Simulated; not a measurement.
# Pt: biaxial against axial strain

Aim: for Pt, strain the cell in the xy plane and along z independently.

This is Pt in the hcp structure; at room conditions it is fcc.

Method: DFT PBEsol, scalar-relativistic, plane waves, PAW.

## 1. Starting point

Symmetry: P6_3/mmc, No. 194, hexagonal system. The conventional cell has a = 2.761 Å, b = 2.761 Å, c = 4.792 Å, α = 90.00°, β = 90.00°, γ = 120.00°. Pt (site symmetry -6m2) is surrounded by 12 Pt at 2.76 to 2.88 Å.

As a file:

```xyz
2
Lattice="2.7607 0.0000 0.0000 -1.3803 2.3908 0.0000 0.0000 0.0000 4.7921" Properties=species:S:1:pos:R:3 pbc="T T T"
Pt    1.3803    0.7969    3.5941
Pt    0.0000    1.5939    1.1980
```

It goes back to an entry of the Materials Project, which need not be the stable form.

The cell is taken as given, not relaxed at this level.

## 2. The reference cell

Reference values: F = -24767.4857 eV; pressure -10.81 GPa; largest force 0.000 eV/Å; gap on the mesh none (metal). It was computed beforehand with the settings of the runs below.

## 3. Setting up biaxial against axial strain

The cell is strained by p along both x and y and by q along z, with fractional coordinates fixed.

## 4. p = -0.050, q = -0.050

input.yaml

```yaml
crystal:
  lattice:
    - [2.622632335, 0.0, 0.0]
    - [-1.3113161675, 2.2712662269, 0.0]
    - [0.0, 0.0, 4.5525273]
  atoms:
    - { symbol: Pt, position: [0.6666666667, 0.3333333333, 0.75] }
    - { symbol: Pt, position: [0.3333333333, 0.6666666667, 0.25] }
basis:
  ecutwfc: 420
kpoints:
  mp_grid: { grid: [18, 18, 10] }
hamiltonian:
  xc: pbesol
scf:
  occupations: { method: gaussian, width: 0.15 }
output:
  forces: true
  stress: true
  eigenvalues: true
```

Launch:

```bash
$ dft run input.yaml --threads 1 --pin off --max-ram 2560MiB --backend cpu --events-out ev --progress --plain --runs-dir out
```

Log, shortened:

```text
Warning: RAYON_NUM_THREADS=1 ignored (pool sized by the plan → 1); use --threads N
[...]
Pseudopotentials: kind: paw
Pseudopotential: Pt, paw, valence charge 18, recommended cutoff 420 eV (normal), Pt.paw
Functional definition: PBEsol
[...]
Crystal: 2 atoms, lattice volume = 27.118 Å³
Basis set: ecut = 420 eV, 549 PW (Γ), exchange–correlation on 36×36×64 points (8 copies of the dense FFT grid, shifted against one another)
Bands: 22, of which v1, the nominal top of the filled ones, is band 18 counted from 1 (17 counted from 0)
Symmetry: 24 space group operations
Space group: P63/mmc (ITA 194), of the structure as read, at distance tolerance 3.0e-5 Å
k-points: 222 of 3240
[...]
SCF iter   6: F=-24767.162035 eV  HF=-24767.162035 eV  |F-HF|=1.92e-9  |Δ(HF+E_count)|=   4.14e-8  Δρ=6.44e-6  dr2=7.38e-9  ethr=2.78e-10  ⟨swp⟩=4.4  Hψ=17579  notcnv=0
[...]
SCF converged after 6 iterations
Free energy (F): -24767.162035 eV
[...]
E sigma→0 (E₀):  -24767.145611 eV
Entropy (-TS):   -0.032847 eV (-16.424 meV/atom)
Fermi energy:    26.681837 eV
[...]
--- Forces (eV/Å), atoms counted from 1 ---
  atom   1  Pt    -0.00000000     0.00000000     0.00000000
  atom   2  Pt     0.00000000    -0.00000000     0.00000000
[...]
--- Stress (GPa, compression-positive) ---
       44.464130      -0.000000      -0.000000
       -0.000000      44.464130      -0.000000
       -0.000000      -0.000000      36.979054
  P = ⅓ Tr σ = 41.9691 GPa (419.691 kbar)
--- Band table (eV; the first three rows and the last of 222) ---
[... band rows left out ...]
[...]
```

Wall time 4.6 s (1 thread of Arm Neoverse V2, shared host); peak memory 0.36 GiB.

## 5. Point p = -0.050, q = 0.000

Edit input.yaml of step 4 so:

```diff
@@ -4,3 +4,3 @@
     - [-1.3113161675, 2.2712662269, 0.0]
-    - [0.0, 0.0, 4.5525273]
+    - [0.0, 0.0, 4.792134]
   atoms:
```

Launch:

```bash
$ dft run input.yaml --threads 1 --pin off --max-ram 2560MiB --backend cpu --events-out ev --progress --plain --runs-dir out
```

Log, shortened:

```text
[...]
SCF converged after 6 iterations
Free energy (F): -24767.350771 eV
[...]
E sigma→0 (E₀):  -24767.336373 eV
Entropy (-TS):   -0.028797 eV (-14.399 meV/atom)
Fermi energy:    24.917641 eV
[...]
--- Forces (eV/Å), atoms counted from 1 ---
  atom   1  Pt     0.00000000     0.00000000     0.00000000
  atom   2  Pt     0.00000000    -0.00000000     0.00000000
[...]
--- Stress (GPa, compression-positive) ---
       30.275949       0.000000       0.000000
       -0.000000      30.275949       0.000000
        0.000000       0.000000       7.556312
  P = ⅓ Tr σ = 22.7027 GPa (227.027 kbar)
--- Band table (eV; the first three rows and the last of 222) ---
  k-point 0: bands = ["-73.7937", "-73.7697", "-28.0351", "-27.7666", "-27.7666", "-27.7255", "-27.7255", "-27.6251", "14.0392", "16.5642", "19.8656", "20.8514", "20.8514", "21.2001", "21.2001", "23.2050", "23.2050", "23.3108", "24.7459", "24.7459", "29.5910", "39.6718"]
[...]
```

Run time: 5 s. Hardware: 1 thread of Arm Neoverse V2, shared host; peak memory 0.37 GiB.

## 6. Point p = -0.050, q = 0.050

Edit input.yaml of step 5 so:

```diff
@@ -4,3 +4,3 @@
     - [-1.3113161675, 2.2712662269, 0.0]
-    - [0.0, 0.0, 4.792134]
+    - [0.0, 0.0, 5.0317407]
   atoms:
```

Launch:

```bash
$ dft run input.yaml --threads 1 --pin off --max-ram 2560MiB --backend cpu --events-out ev --progress --plain --runs-dir out
```

Log, shortened:

```text
[...]
SCF converged after 6 iterations
Free energy (F): -24767.329529 eV
[...]
E sigma→0 (E₀):  -24767.315737 eV
Entropy (-TS):   -0.027583 eV (-13.792 meV/atom)
Fermi energy:    23.320436 eV
[...]
--- Forces (eV/Å), atoms counted from 1 ---
  atom   1  Pt    -0.00000000    -0.00000000     0.00000000
  atom   2  Pt     0.00000000     0.00000000     0.00000000
[...]
--- Stress (GPa, compression-positive) ---
       20.832998       0.000000      -0.000000
        0.000000      20.832998      -0.000000
       -0.000000      -0.000000     -10.781211
  P = ⅓ Tr σ = 10.2949 GPa (102.949 kbar)
--- Band table (eV; the first three rows and the last of 222) ---
  k-point 0: bands = ["-75.1963", "-75.1824", "-29.3170", "-29.1778", "-29.1778", "-29.1535", "-29.1535", "-29.0358", "13.0075", "15.2570", "18.3402", "19.5232", "19.5232", "19.7750", "19.7750", "21.6931", "22.0996", "22.0996", "23.2484", "23.2484", "27.0591", "37.2376"]
[...]
```

It took 5 s on 1 thread of Arm Neoverse V2, shared host; peak memory 0.37 GiB.

## 7. At p = 0.000, q = -0.050

Edit input.yaml of step 6 so:

```diff
@@ -2,5 +2,5 @@
   lattice:
-    - [2.622632335, 0.0, 0.0]
-    - [-1.3113161675, 2.2712662269, 0.0]
-    - [0.0, 0.0, 5.0317407]
+    - [2.7606656158, 0.0, 0.0]
+    - [-1.3803328079, 2.3908065546, 0.0]
+    - [0.0, 0.0, 4.5525273]
   atoms:
```

Launch:

```bash
$ dft run input.yaml --threads 1 --pin off --max-ram 2560MiB --backend cpu --events-out ev --progress --plain --runs-dir out
```

Log, shortened:

```text
Warning: RAYON_NUM_THREADS=1 ignored (pool sized by the plan → 1); use --threads N
[...]
[... 3 set-up lines as earlier in the session ...]
[...]
Crystal: 2 atoms, lattice volume = 30.048 Å³
Basis set: ecut = 420 eV, 585 PW (Γ), exchange–correlation on 40×40×64 points (8 copies of the dense FFT grid, shifted against one another)
[...]
Entropy (-TS):   -0.047729 eV (-23.864 meV/atom)
Fermi energy:    23.340412 eV
[...]
--- Forces (eV/Å), atoms counted from 1 ---
  atom   1  Pt    -0.00000000    -0.00000000     0.00000000
  atom   2  Pt    -0.00000000     0.00000000     0.00000000
[...]
--- Stress (GPa, compression-positive) ---
       -0.711880       0.000000       0.000000
        0.000000      -0.711880       0.000000
        0.000000       0.000000       7.210143
  P = ⅓ Tr σ = 1.9288 GPa (19.288 kbar)
--- Band table (eV; the first three rows and the last of 222) ---
[... band rows left out ...]
[...]
```

Run time: 6.2 s. Hardware: 1 thread of Arm Neoverse V2, shared host; peak memory 0.38 GiB.

## 8. p = 0.000, q = 0.050

Edit input.yaml of step 7 so:

```diff
@@ -4,3 +4,3 @@
     - [-1.3803328079, 2.3908065546, 0.0]
-    - [0.0, 0.0, 4.5525273]
+    - [0.0, 0.0, 5.0317407]
   atoms:
```

Launch:

```bash
$ dft run input.yaml --threads 1 --pin off --max-ram 2560MiB --backend cpu --events-out ev --progress --plain --runs-dir out
```

Log, shortened:

```text
[...]
SCF converged after 6 iterations
Free energy (F): -24767.318018 eV
[...]
E sigma→0 (E₀):  -24767.298800 eV
Entropy (-TS):   -0.038436 eV (-19.218 meV/atom)
Fermi energy:    20.329674 eV
[...]
--- Forces (eV/Å), atoms counted from 1 ---
  atom   1  Pt    -0.00000000    -0.00000000     0.00000000
  atom   2  Pt    -0.00000000     0.00000000     0.00000000
[...]
--- Stress (GPa, compression-positive) ---
      -16.818620       0.000000       0.000000
        0.000000     -16.818620       0.000000
        0.000000       0.000000     -22.157456
  P = ⅓ Tr σ = -18.5982 GPa (-185.982 kbar)
--- Band table (eV; the first three rows and the last of 222) ---
  k-point 0: bands = ["-77.8578", "-77.8468", "-31.9818", "-31.9183", "-31.9183", "-31.8945", "-31.8945", "-31.7549", "11.0902", "13.4979", "16.3900", "17.1346", "17.1346", "17.4041", "17.4041", "18.9876", "18.9876", "19.4751", "20.1868", "20.1868", "24.1074", "35.0871"]
[...]
```

Run time: 5.2 s. Hardware: 1 thread of Arm Neoverse V2, shared host; peak memory 0.38 GiB.

## 9. At p = 0.050, q = -0.050

Edit input.yaml of step 8 so:

```diff
@@ -2,5 +2,5 @@
   lattice:
-    - [2.7606656158, 0.0, 0.0]
-    - [-1.3803328079, 2.3908065546, 0.0]
-    - [0.0, 0.0, 5.0317407]
+    - [2.8986988966, 0.0, 0.0]
+    - [-1.4493494483, 2.5103468823, 0.0]
+    - [0.0, 0.0, 4.5525273]
   atoms:
```

Launch:

```bash
$ dft run input.yaml --threads 1 --pin off --max-ram 2560MiB --backend cpu --events-out ev --progress --plain --runs-dir out
```

Log, shortened:

```text
Warning: RAYON_NUM_THREADS=1 ignored (pool sized by the plan → 1); use --threads N
[...]
[... 3 set-up lines as earlier in the session ...]
[...]
Crystal: 2 atoms, lattice volume = 33.128 Å³
Basis set: ecut = 420 eV, 627 PW (Γ), exchange–correlation on 40×40×64 points (8 copies of the dense FFT grid, shifted against one another)
[...]
Entropy (-TS):   -0.058991 eV (-29.496 meV/atom)
Fermi energy:    20.465423 eV
[...]
--- Forces (eV/Å), atoms counted from 1 ---
  atom   1  Pt     0.00000000    -0.00000000     0.00000000
  atom   2  Pt    -0.00000000     0.00000000     0.00000000
[...]
--- Stress (GPa, compression-positive) ---
      -21.616723       0.000000      -0.000000
        0.000000     -21.616723      -0.000000
        0.000000      -0.000000     -14.595148
  P = ⅓ Tr σ = -19.2762 GPa (-192.762 kbar)
--- Band table (eV; the first three rows and the last of 222) ---
[... band rows left out ...]
[...]
```

It took 5.7 s on 1 thread of Arm Neoverse V2, shared host; peak memory 0.38 GiB.

## 10. p = 0.050, q = 0.000

Edit input.yaml of step 9 so:

```diff
@@ -4,3 +4,3 @@
     - [-1.4493494483, 2.5103468823, 0.0]
-    - [0.0, 0.0, 4.5525273]
+    - [0.0, 0.0, 4.792134]
   atoms:
```

Launch:

```bash
$ dft run input.yaml --threads 1 --pin off --max-ram 2560MiB --backend cpu --events-out ev --progress --plain --runs-dir out
```

Log, shortened:

```text
Warning: RAYON_NUM_THREADS=1 ignored (pool sized by the plan → 1); use --threads N
[...]
[... 3 set-up lines as earlier in the session ...]
[...]
Crystal: 2 atoms, lattice volume = 34.871 Å³
Basis set: ecut = 420 eV, 701 PW (Γ), exchange–correlation on 40×40×72 points (8 copies of the dense FFT grid, shifted against one another)
[...]
Entropy (-TS):   -0.059532 eV (-29.766 meV/atom)
Fermi energy:    19.039008 eV
[...]
--- Forces (eV/Å), atoms counted from 1 ---
  atom   1  Pt    -0.00000000    -0.00000000     0.00000000
  atom   2  Pt    -0.00000000     0.00000000     0.00000000
[...]
--- Stress (GPa, compression-positive) ---
      -28.979512       0.000000       0.000000
       -0.000000     -28.979512       0.000000
        0.000000       0.000000     -23.680036
  P = ⅓ Tr σ = -27.2130 GPa (-272.130 kbar)
--- Band table (eV; the first three rows and the last of 222) ---
[... band rows left out ...]
[...]
```

Wall time 5.9 s (1 thread of Arm Neoverse V2, shared host); peak memory 0.39 GiB.

## 11. Point p = 0.050, q = 0.050

Edit input.yaml of step 10 so:

```diff
@@ -4,3 +4,3 @@
     - [-1.4493494483, 2.5103468823, 0.0]
-    - [0.0, 0.0, 4.792134]
+    - [0.0, 0.0, 5.0317407]
   atoms:
```

Launch:

```bash
$ dft run input.yaml --threads 1 --pin off --max-ram 2560MiB --backend cpu --events-out ev --progress --plain --runs-dir out
```

Log, shortened:

```text
[...]
SCF converged after 6 iterations
Free energy (F): -24766.761382 eV
[...]
E sigma→0 (E₀):  -24766.734295 eV
Entropy (-TS):   -0.054173 eV (-27.087 meV/atom)
Fermi energy:    17.755491 eV
[...]
--- Forces (eV/Å), atoms counted from 1 ---
  atom   1  Pt     0.00000000    -0.00000000     0.00000000
  atom   2  Pt     0.00000000     0.00000000     0.00000000
[...]
--- Stress (GPa, compression-positive) ---
      -32.909831       0.000000       0.000000
        0.000000     -32.909831       0.000000
        0.000000       0.000000     -29.542705
  P = ⅓ Tr σ = -31.7875 GPa (-317.875 kbar)
--- Band table (eV; the first three rows and the last of 222) ---
  k-point 0: bands = ["-80.1380", "-80.1293", "-34.2877", "-34.2330", "-34.2330", "-34.2100", "-34.2100", "-34.1050", "9.4614", "11.9730", "14.6472", "15.0599", "15.0599", "15.3414", "15.3414", "16.3529", "16.3529", "17.5863", "17.5863", "17.5894", "21.5420", "32.8939"]
[...]
```

It took 6.2 s on 1 thread of Arm Neoverse V2, shared host; peak memory 0.39 GiB.

## 12. At p = -0.050, q = -0.025

Edit input.yaml of step 11 so:

```diff
@@ -2,5 +2,5 @@
   lattice:
-    - [2.8986988966, 0.0, 0.0]
-    - [-1.4493494483, 2.5103468823, 0.0]
-    - [0.0, 0.0, 5.0317407]
+    - [2.622632335, 0.0, 0.0]
+    - [-1.3113161675, 2.2712662269, 0.0]
+    - [0.0, 0.0, 4.67233065]
   atoms:
```

Launch:

```bash
$ dft run input.yaml --threads 1 --pin off --max-ram 2560MiB --backend cpu --events-out ev --progress --plain --runs-dir out
```

Log, shortened:

```text
[...]
SCF converged after 6 iterations
Free energy (F): -24767.289111 eV
[...]
E sigma→0 (E₀):  -24767.273852 eV
Entropy (-TS):   -0.030517 eV (-15.259 meV/atom)
Fermi energy:    25.776752 eV
[...]
--- Forces (eV/Å), atoms counted from 1 ---
  atom   1  Pt     0.00000000     0.00000000     0.00000000
  atom   2  Pt     0.00000000    -0.00000000     0.00000000
[...]
--- Stress (GPa, compression-positive) ---
       36.642823       0.000000       0.000000
        0.000000      36.642823       0.000000
        0.000000       0.000000      20.641357
  P = ⅓ Tr σ = 31.3090 GPa (313.090 kbar)
--- Band table (eV; the first three rows and the last of 222) ---
  k-point 0: bands = ["-73.0400", "-73.0084", "-27.3591", "-27.0081", "-27.0081", "-26.9547", "-26.9547", "-26.8659", "14.5906", "17.2440", "20.7087", "21.5564", "21.5564", "21.9658", "21.9658", "23.7754", "23.7754", "24.2137", "25.5534", "25.5534", "30.9678", "40.6870"]
[...]
```

It took 4.9 s on 1 thread of Arm Neoverse V2, shared host; peak memory 0.36 GiB.

## 13. p = -0.050, q = 0.025

Edit input.yaml of step 12 so:

```diff
@@ -4,3 +4,3 @@
     - [-1.3113161675, 2.2712662269, 0.0]
-    - [0.0, 0.0, 4.67233065]
+    - [0.0, 0.0, 4.91193735]
   atoms:
```

Launch:

```bash
$ dft run input.yaml --threads 1 --pin off --max-ram 2560MiB --backend cpu --events-out ev --progress --plain --runs-dir out
```

Log, shortened:

```text
[...]
SCF converged after 6 iterations
Free energy (F): -24767.360524 eV
[...]
E sigma→0 (E₀):  -24767.346857 eV
Entropy (-TS):   -0.027334 eV (-13.667 meV/atom)
Fermi energy:    24.099919 eV
[...]
--- Forces (eV/Å), atoms counted from 1 ---
  atom   1  Pt    -0.00000000     0.00000000     0.00000000
  atom   2  Pt     0.00000000    -0.00000000     0.00000000
[...]
--- Stress (GPa, compression-positive) ---
       25.072547       0.000000      -0.000000
       -0.000000      25.072547      -0.000000
        0.000000      -0.000000      -2.766580
  P = ⅓ Tr σ = 15.7928 GPa (157.928 kbar)
--- Band table (eV; the first three rows and the last of 222) ---
  k-point 0: bands = ["-74.5118", "-74.4935", "-28.6872", "-28.4893", "-28.4893", "-28.4577", "-28.4577", "-28.3472", "13.5124", "15.9017", "19.0777", "20.1738", "20.1738", "20.4704", "20.4704", "22.4729", "22.6464", "22.6464", "23.9784", "23.9784", "28.2895", "38.4498"]
[...]
```

Run time: 5.4 s. Hardware: 1 thread of Arm Neoverse V2, shared host; peak memory 0.37 GiB.

## 14. At p = -0.025, q = -0.050

Edit input.yaml of step 13 so:

```diff
@@ -2,5 +2,5 @@
   lattice:
-    - [2.622632335, 0.0, 0.0]
-    - [-1.3113161675, 2.2712662269, 0.0]
-    - [0.0, 0.0, 4.91193735]
+    - [2.6916489754, 0.0, 0.0]
+    - [-1.3458244877, 2.3310363908, 0.0]
+    - [0.0, 0.0, 4.5525273]
   atoms:
```

Launch:

```bash
$ dft run input.yaml --threads 1 --pin off --max-ram 2560MiB --backend cpu --events-out ev --progress --plain --runs-dir out
```

Log, shortened:

```text
[...]
SCF converged after 6 iterations
Free energy (F): -24767.435320 eV
[...]
E sigma→0 (E₀):  -24767.415180 eV
Entropy (-TS):   -0.040280 eV (-20.140 meV/atom)
Fermi energy:    24.949308 eV
[...]
--- Forces (eV/Å), atoms counted from 1 ---
  atom   1  Pt     0.00000000     0.00000000     0.00000000
  atom   2  Pt     0.00000000    -0.00000000     0.00000000
[...]
--- Stress (GPa, compression-positive) ---
       17.789396       0.000000       0.000000
        0.000000      17.789396       0.000000
        0.000000       0.000000      21.053889
  P = ⅓ Tr σ = 18.8776 GPa (188.776 kbar)
--- Band table (eV; the first three rows and the last of 222) ---
  k-point 0: bands = ["-73.7800", "-73.7434", "-28.1730", "-27.7855", "-27.7855", "-27.7176", "-27.7176", "-27.6460", "14.0381", "16.8784", "20.4907", "20.9138", "20.9138", "21.4021", "21.4021", "22.6015", "22.6015", "23.8899", "24.6615", "24.6615", "30.6402", "39.6342"]
[...]
```

Wall time 5 s (1 thread of Arm Neoverse V2, shared host); peak memory 0.37 GiB.

## 15. p = -0.025, q = 0.000

Edit input.yaml of step 14 so:

```diff
@@ -4,3 +4,3 @@
     - [-1.3458244877, 2.3310363908, 0.0]
-    - [0.0, 0.0, 4.5525273]
+    - [0.0, 0.0, 4.792134]
   atoms:
```

Launch:

```bash
$ dft run input.yaml --threads 1 --pin off --max-ram 2560MiB --backend cpu --events-out ev --progress --plain --runs-dir out
```

Log, shortened:

```text
[...]
SCF converged after 6 iterations
Free energy (F): -24767.515280 eV
[...]
E sigma→0 (E₀):  -24767.497748 eV
Entropy (-TS):   -0.035064 eV (-17.532 meV/atom)
Fermi energy:    23.279347 eV
[...]
--- Forces (eV/Å), atoms counted from 1 ---
  atom   1  Pt     0.00000000     0.00000000    -0.00000000
  atom   2  Pt     0.00000000    -0.00000000     0.00000000
[...]
--- Stress (GPa, compression-positive) ---
        5.922054       0.000000      -0.000000
        0.000000       5.922054      -0.000000
       -0.000000      -0.000000      -2.432259
  P = ⅓ Tr σ = 3.1373 GPa (31.373 kbar)
--- Band table (eV; the first three rows and the last of 222) ---
  k-point 0: bands = ["-75.2480", "-75.2267", "-29.4833", "-29.2647", "-29.2647", "-29.2242", "-29.2242", "-29.1165", "12.9761", "15.5797", "18.8074", "19.5481", "19.5481", "19.9065", "19.9065", "21.5163", "21.5163", "22.0888", "23.0807", "23.0807", "27.9392", "38.3754"]
[...]
```

It took 5.4 s on 1 thread of Arm Neoverse V2, shared host; peak memory 0.37 GiB.

## 16. Point p = -0.025, q = 0.050

Edit input.yaml of step 15 so:

```diff
@@ -4,3 +4,3 @@
     - [-1.3458244877, 2.3310363908, 0.0]
-    - [0.0, 0.0, 4.792134]
+    - [0.0, 0.0, 5.0317407]
   atoms:
@@ -20 +20,5 @@
   eigenvalues: true
+  write_density: true
+  write_potential: true
+  elf: true
+  volumetric_format: npy
```

Launch:

```bash
$ dft run input.yaml --threads 1 --pin off --max-ram 2560MiB --backend cpu --events-out ev --progress --plain --runs-dir out
```

Log, shortened:

```text
[...]
SCF converged after 6 iterations
Free energy (F): -24767.417924 eV
[...]
E sigma→0 (E₀):  -24767.401989 eV
Entropy (-TS):   -0.031870 eV (-15.935 meV/atom)
Fermi energy:    21.768312 eV
[...]
--- Forces (eV/Å), atoms counted from 1 ---
  atom   1  Pt     0.00000000    -0.00000000     0.00000000
  atom   2  Pt     0.00000000     0.00000000     0.00000000
[...]
--- Stress (GPa, compression-positive) ---
       -1.615646       0.000000       0.000000
        0.000000      -1.615646       0.000000
        0.000000       0.000000     -17.012094
  P = ⅓ Tr σ = -6.7478 GPa (-67.478 kbar)
--- Band table (eV; the first three rows and the last of 222) ---
  k-point 0: bands = ["-76.5788", "-76.5665", "-30.6971", "-30.6076", "-30.6076", "-30.5836", "-30.5836", "-30.4445", "12.0083", "14.3440", "17.3377", "18.2860", "18.2860", "18.5473", "18.5473", "20.4778", "20.4778", "20.5383", "21.6538", "21.6538", "25.5330", "36.1178"]
[...]
```

Run time: 7.6 s. Hardware: 1 thread of Arm Neoverse V2, shared host; peak memory 0.38 GiB.

Density in a lattice plane of the grid's cell (edges 2.69 and 5.03 Å, at 0.333 of the third edge), which holds Pt.

Ten even steps from ' ' (0.20 e/Å³) to '@' (11.47 e/Å³):
```
                        
            ....::....  
          ..--++++==--..
          ::++%%%%%%++::
        ..--**@@@@@@**--
          ::++%%%%%%++::
          ..--++++==--..
            ....::....  
                        
                        
                        
                        
                        
  ......                
  ........              
  ......                
                        
                        
                        
                        
```
Columns run along the first of these edges and rows up along the second, over one cell in 12 and 20 even steps from the bottom left corner. Atoms in the plane (fractional): Pt at (0.67, 0.75).

ELF in the same plane.

Values, 12 rows by 6 columns:
```
0.25 0.21 0.25 0.36 0.40 0.36
0.33 0.27 0.34 0.62 0.65 0.61
0.36 0.30 0.37 0.66 0.67 0.65
0.33 0.27 0.34 0.62 0.65 0.61
0.25 0.21 0.25 0.36 0.40 0.36
0.21 0.20 0.21 0.23 0.22 0.22
0.25 0.27 0.25 0.23 0.22 0.23
0.33 0.41 0.34 0.25 0.25 0.25
0.36 0.45 0.37 0.26 0.27 0.26
0.33 0.41 0.34 0.25 0.25 0.25
0.25 0.27 0.25 0.23 0.22 0.23
0.21 0.20 0.21 0.23 0.22 0.22
```
Columns run along the first of these edges and rows up along the second, over one cell in 6 and 12 even steps from the bottom left corner. Atoms in the plane (fractional): Pt at (0.67, 0.75).

Both are smooth fields of the valence electrons: close to the nuclei they are not physical.

[end of part 1 of 2]
